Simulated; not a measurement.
# CH₅AlClNO: one molecule under many settings, part 2 of 2

Gaussian basis; the settings change from run to run. The steps go on from the part before.

### Step 7. rPW86-PBE/x2c-TZVPPall

This run has coordinates scaled by 0.96, rVV10 dispersion.

in.yaml reads:

```yaml
crystal:
  periodic: [false, false, false]
  atoms:
    - {symbol: C, position_ang: [-0.755823, 0.409782, 1.694277]}
    - {symbol: O, position_ang: [-0.200757, -0.262948, 0.674095]}
    - {symbol: Al, position_ang: [0.303665, 0.101033, -0.807851]}
    - {symbol: N, position_ang: [0.962108, -1.091050, -1.791925]}
    - {symbol: Cl, position_ang: [0.149589, 1.985784, -1.492468]}
    - {symbol: H, position_ang: [-1.697605, 0.003348, 1.923281]}
    - {symbol: H, position_ang: [-0.150602, 0.328434, 2.549601]}
    - {symbol: H, position_ang: [-0.883528, 1.431935, 1.478867]}
    - {symbol: H, position_ang: [1.283125, -0.939493, -2.689798]}
    - {symbol: H, position_ang: [1.069508, -2.015882, -1.535103]}
basis:
  gaussian: {orbitals: x2c-TZVPPall}
hamiltonian: {xc: {name: rPW86-PBE}, dispersion: rvv10}
output: {forces: true}
```

Run with:

```console
dft run in.yaml --threads 4 --pin off --events-out ev --progress --plain --max-ram 10444MiB
```

The program printed, shortened:

```text
Functional definition: rPW86-PBE+rVV10
  name "rPW86-PBE+rVV10"
  cite "Murray, Lee & Langreth, J. Chem. Theory Comput. 5, 2754 (2009) doi:10.1021/ct900365q"
  cite "Perdew, Burke & Ernzerhof, Phys. Rev. Lett. 77, 3865 (1996) doi:10.1103/PhysRevLett.77.3865"
  cite "Vydrov & Van Voorhis, J. Chem. Phys. 133, 244103 (2010) doi:10.1063/1.3521275"
  cite "Sabatini, Gorni & de Gironcoli, Phys. Rev. B 87, 041108(R) (2013) doi:10.1103/PhysRevB.87.041108"
  parent "pbe"
[...]
1345 factors; their error is unknown
[...]
mean field -23856.43428513 eV, -876.7077895065 hartree, gradient 1.7e-5 eV, S^2 0.000000; 0 other end points of the search recorded, 0 dependent functions left out
[...]
reference -23856.43440281 eV, -876.7077938312 hartree; 28, 28 occupied and 219, 219 virtual orbitals, 1345 factors
Total energy: -23856.43440281 eV, -876.7077938312 hartree
Relativity: scalar
Atom 0 at    -0.755823     0.409782     1.694277 Å, force    -0.454695     0.400809     0.922119 eV/Å
Atom 1 at    -0.200757    -0.262948     0.674095 Å, force     0.445427    -2.085983     0.058819 eV/Å
Atom 2 at     0.303665     0.101033    -0.807851 Å, force     0.101407     0.610798    -0.604598 eV/Å
Atom 3 at     0.962108    -1.091050    -1.791925 Å, force    -0.030507     0.023208     0.062492 eV/Å
Atom 4 at     0.149589     1.985784    -1.492468 Å, force    -0.157251     1.873217    -0.668713 eV/Å
Atom 5 at    -1.697605     0.003348     1.923281 Å, force    -1.662078    -0.600563     0.533891 eV/Å
Atom 6 at    -0.150602     0.328434     2.549601 Å, force     0.940662    -0.051975     1.588649 eV/Å
Atom 7 at    -0.883528     1.431935     1.478867 Å, force    -0.271584     1.796563    -0.263756 eV/Å
Atom 8 at     1.283125    -0.939493    -2.689798 Å, force     0.800387     0.319037    -2.205077 eV/Å
Atom 9 at     1.069508    -2.015882    -1.535103 Å, force     0.288231    -2.285111     0.576176 eV/Å
Dipole moment:     0.051416    -0.244704     0.009552 e Å
```

Run time: 7.5 s. Hardware: 4 threads of Arm Neoverse V1, shared host; peak memory 0.39 GiB.

Largest force 2.374 eV/Å, dipole 1.20 D.

### Step 8. B2PLYP/pcseg-2

Set apart from the defaults: charge +1, multiplicity 2, coordinates scaled by 1.12, high accuracy.

in.yaml reads:

```yaml
crystal:
  periodic: [false, false, false]
  atoms:
    - {symbol: C, position_ang: [-0.881794, 0.478079, 1.976657]}
    - {symbol: O, position_ang: [-0.234216, -0.306773, 0.786445]}
    - {symbol: Al, position_ang: [0.354276, 0.117872, -0.942493]}
    - {symbol: N, position_ang: [1.122459, -1.272892, -2.090579]}
    - {symbol: Cl, position_ang: [0.174521, 2.316748, -1.741213]}
    - {symbol: H, position_ang: [-1.980539, 0.003906, 2.243828]}
    - {symbol: H, position_ang: [-0.175703, 0.383173, 2.974534]}
    - {symbol: H, position_ang: [-1.030783, 1.670590, 1.725345]}
    - {symbol: H, position_ang: [1.496979, -1.096075, -3.138098]}
    - {symbol: H, position_ang: [1.247759, -2.351862, -1.790954]}
basis:
  gaussian: {orbitals: pcseg-2}
total_charge: 1
magnetization: {spin_polarized: true, initial_magnetization: 1}
hamiltonian: {xc: {name: B2PLYP}}
accuracy: high
output: {forces: true}
```

Launched as before.

The program printed, shortened:

```text
Functional definition: B2PLYP
  name "B2PLYP"
  cite "Grimme, J. Chem. Phys. 124, 034108 (2006) doi:10.1063/1.2148954"
  cite "Becke, Phys. Rev. A 38, 3098 (1988) doi:10.1103/PhysRevA.38.3098"
  cite "Lee, Yang & Parr, Phys. Rev. B 37, 785 (1988) doi:10.1103/PhysRevB.37.785"
[...]
4134 factors; integrals over basis functions are off by at most 6.6e-8 eV
[...]
mean field -23751.99136262 eV, -872.8695828983 hartree, gradient 4.4e-8 eV, S^2 0.758343; 2 other end points of the search recorded, 0 dependent functions left out
13 core orbitals not correlated: weight in the atoms' cores, before any rotation towards them, 1.000 or more for the frozen orbitals, at most 0.000 for the correlated occupied ones
reference -23751.99139513 eV, -872.8695840929 hartree; 15, 14 occupied and 200, 201 virtual orbitals, 4134 factors
second order -27.82171125 eV of doubles, -0.00000000 eV of singles
[...]
Atom 0 at    -0.881794     0.478079     1.976657 Å, force    -0.579375     1.040644     0.879888 eV/Å
Atom 1 at    -0.234216    -0.306773     0.786445 Å, force     0.322127     1.455278    -1.642096 eV/Å
Atom 2 at     0.354276     0.117872    -0.942493 Å, force    -1.723869     2.561492     2.895706 eV/Å
Atom 3 at     1.122459    -1.272892    -2.090579 Å, force     1.009327    -1.986765    -1.415307 eV/Å
Atom 4 at     0.174521     2.316748    -1.741213 Å, force     0.398438    -3.239225     0.839631 eV/Å
Atom 5 at    -1.980539     0.003906     2.243828 Å, force     3.071385     1.009109    -1.052954 eV/Å
Atom 6 at    -0.175703     0.383173     2.974534 Å, force    -1.658192     0.013785    -2.970943 eV/Å
Atom 7 at    -1.030783     1.670590     1.725345 Å, force     0.518087    -3.309458     0.437042 eV/Å
Atom 8 at     1.496979    -1.096075    -3.138098 Å, force    -1.042440    -0.567167     2.958474 eV/Å
Atom 9 at     1.247759    -2.351862    -1.790954 Å, force    -0.315487     3.022307    -0.929441 eV/Å
Dipole moment:     0.613167    -1.514163    -0.686397 e Å
```

Run time: 90 s. Hardware: 4 threads of Arm Neoverse V1, shared host; peak memory 1.9 GiB.

Largest force 4.233 eV/Å, ⟨S²⟩ 0.758.

### Step 9. wB97M-V/ANO-RCC-VTZP

in.yaml reads:

```yaml
crystal:
  periodic: [false, false, false]
  atoms:
    - {symbol: C, position_ang: [-0.787316, 0.426856, 1.764872]}
    - {symbol: O, position_ang: [-0.209122, -0.273904, 0.702183]}
    - {symbol: Al, position_ang: [0.316317, 0.105243, -0.841511]}
    - {symbol: N, position_ang: [1.002195, -1.136510, -1.866588]}
    - {symbol: Cl, position_ang: [0.155822, 2.068525, -1.554654]}
    - {symbol: H, position_ang: [-1.768338, 0.003487, 2.003417]}
    - {symbol: H, position_ang: [-0.156877, 0.342119, 2.655834]}
    - {symbol: H, position_ang: [-0.920342, 1.491599, 1.540487]}
    - {symbol: H, position_ang: [1.336589, -0.978638, -2.801873]}
    - {symbol: H, position_ang: [1.114071, -2.099877, -1.599066]}
basis:
  gaussian: {orbitals: ANO-RCC-VTZP}
hamiltonian: {xc: {name: wB97M-V}}
```

Same command.

The program printed, shortened:

```text
Functional definition: wB97M-V
  name "wB97M-V"
  cite "Mardirossian & Head-Gordon, J. Chem. Phys. 144, 214110 (2016) doi:10.1063/1.4952647"
  cite "Becke, J. Chem. Phys. 107, 8554 (1997) doi:10.1063/1.475007"
  cite "Vydrov & Van Voorhis, J. Chem. Phys. 133, 244103 (2010) doi:10.1063/1.3521275"
  # Of w^i u^j: cxij and so on, Table III.
[...]
  gx(w, u) = 1 - cx + cx01*u + cx10*w
  gss(w, u) = css00 + css04*u^4 + css10*w + css20*w^2 + css43*w^4*u^3
  gos(w, u) = cos00 + cos10*w + (cos20 + cos21*u)*w^2 + (cos60 + cos61*u)*w^6
[...]
      + integral(e_c_pw_mod_opposite_spin*gos(b97_w_opposite, b97_u_opposite)) + vv10(b, c)
1666 factors; their error is unknown
405 factors; integrals over basis functions are off by at most 7.4e-6 eV
[...]
mean field -23832.68117998 eV, -875.8348789928 hartree, gradient 3.6e-5 eV, S^2 0.000000; 0 other end points of the search recorded, 0 dependent functions left out
reference -23832.68127136 eV, -875.8348823507 hartree; 28, 28 occupied and 200, 200 virtual orbitals, 1666 factors
Total energy: -23832.68127136 eV, -875.8348823507 hartree
Relativity: scalar
```

It took 15 s on 4 threads of Arm Neoverse V1, shared host; peak memory 0.81 GiB.

### Step 10. HSE06/6-31G*

Options: unrestricted orbitals, D3(BJ) with three-body dispersion.

in.yaml, as its differences from that of step 9:

```diff
@@ -14,3 +14,5 @@
 basis:
-  gaussian: {orbitals: ANO-RCC-VTZP}
-hamiltonian: {xc: {name: wB97M-V}}
+  gaussian: {orbitals: "6-31G*"}
+magnetization: {spin_polarized: true, initial_magnetization: 0}
+hamiltonian: {xc: {name: HSE06}, dispersion: d3bjatm}
+output: {forces: true}
```

The command is unchanged.

The program printed, shortened:

```text
Functional definition: HSE06
  name "HSE06"
  cite "Heyd, Scuseria & Ernzerhof, J. Chem. Phys. 118, 8207 (2003) doi:10.1063/1.1564060"
  cite "Krukau, Vydrov, Izmaylov & Scuseria, J. Chem. Phys. 125, 224106 (2006) doi:10.1063/1.2404663"
  cite "Heyd & Scuseria, J. Chem. Phys. 120, 7274 (2004) doi:10.1063/1.1668634"
  cite "Ernzerhof & Perdew, J. Chem. Phys. 109, 3313 (1998) doi:10.1063/1.476928"
  cite "Perdew, Burke & Ernzerhof, Phys. Rev. Lett. 77, 3865 (1996) doi:10.1103/PhysRevLett.77.3865"
  parent pbe
[...]
  # The whole range is PBE's own exchange, as in plane waves. The composition of these papers is wPBEh.
[...]
896 factors; integrals over basis functions are off by at most 7.4e-4 eV
115 factors; integrals over basis functions are off by at most 3.0e-7 eV
[...]
Atom 0 at    -0.787316     0.426856     1.764872 Å, force     0.020983     0.030974    -0.069514 eV/Å
Atom 1 at    -0.209122    -0.273904     0.702183 Å, force    -0.117283    -0.184292     0.400866 eV/Å
Atom 2 at     0.316317     0.105243    -0.841511 Å, force     0.030482     0.122836    -0.147788 eV/Å
Atom 3 at     1.002195    -1.136510    -1.866588 Å, force     0.043773    -0.048384    -0.082976 eV/Å
Atom 4 at     0.155822     2.068525    -1.554654 Å, force    -0.009716     0.178251    -0.075811 eV/Å
Atom 5 at    -1.768338     0.003487     2.003417 Å, force    -0.078181    -0.040351     0.015173 eV/Å
Atom 6 at    -0.156877     0.342119     2.655834 Å, force     0.055404    -0.011686     0.068567 eV/Å
Atom 7 at    -0.920342     1.491599     1.540487 Å, force    -0.016458     0.085798    -0.004827 eV/Å
Atom 8 at     1.336589    -0.978638    -2.801873 Å, force     0.059528     0.036200    -0.171028 eV/Å
Atom 9 at     1.114071    -2.099877    -1.599066 Å, force     0.011468    -0.169347     0.067337 eV/Å
Dipole moment:     0.056239    -0.331397     0.047262 e Å
```

It took 2.5 s on 4 threads of Arm Neoverse V1, shared host; peak memory 0.27 GiB.

Largest force 0.457 eV/Å, dipole 1.63 D, ⟨S²⟩ 0.000.

### Step 11. The runs in one table

```csv
level,charge,multiplicity,geometry,functions,energy (eV),time
wPBEh/pcseg-2,0,1,relaxed,228,-23771.221,2 s
r2SCANh/def2-SVP,0,1,relaxed,103,-23765.525,2.4 s
r2SCAN50/pcseg-2,0,1,relaxed,228,-23776.700,2.3 s
PBE0/ANO-RCC-VTZP,0,1,scaled,228,-23821.090,9 s
HSE06/cc-pVTZ-DK,-1,2,relaxed,228,-23821.019,11 s
rPW86-PBE/x2c-TZVPPall,0,1,scaled,247,-23856.434,7.5 s
B2PLYP/pcseg-2,1,2,scaled,228,-23759.503,90 s
wB97M-V/ANO-RCC-VTZP,0,1,relaxed,228,-23832.681,15 s
HSE06/6-31G*,0,1,relaxed,93,-23765.193,2.5 s
```

### Step 12. What came out

What follows sums up all 2 parts.

```
                                         quantity                 value
                                             runs                     9
                                         quickest    wPBEh/pcseg-2, 2 s
                                          slowest  B2PLYP/pcseg-2, 90 s
spread of total energies, same state and geometry               67.5 eV
                  dipole, same state and geometry        1.41 to 1.63 D
```

In words: Run time spans a factor of 46, from wPBEh/pcseg-2 to B2PLYP/pcseg-2. The jobs differ in tasks and options as well as level. The totals spread over 67 eV; they can't be compared across methods or bases. Some of these runs are scalar-relativistic and others not, which shifts the totals of all-electron atoms past neon by eV; core potentials, where a basis has them, take the core out of the total altogether. At the PBE0-D4/def2-TZVP geometry and in the same state, runs without warnings or point charges leave forces up to 0.46 eV/Å (HSE06/6-31G*), against 4.9 eV/Å where the atoms were moved.
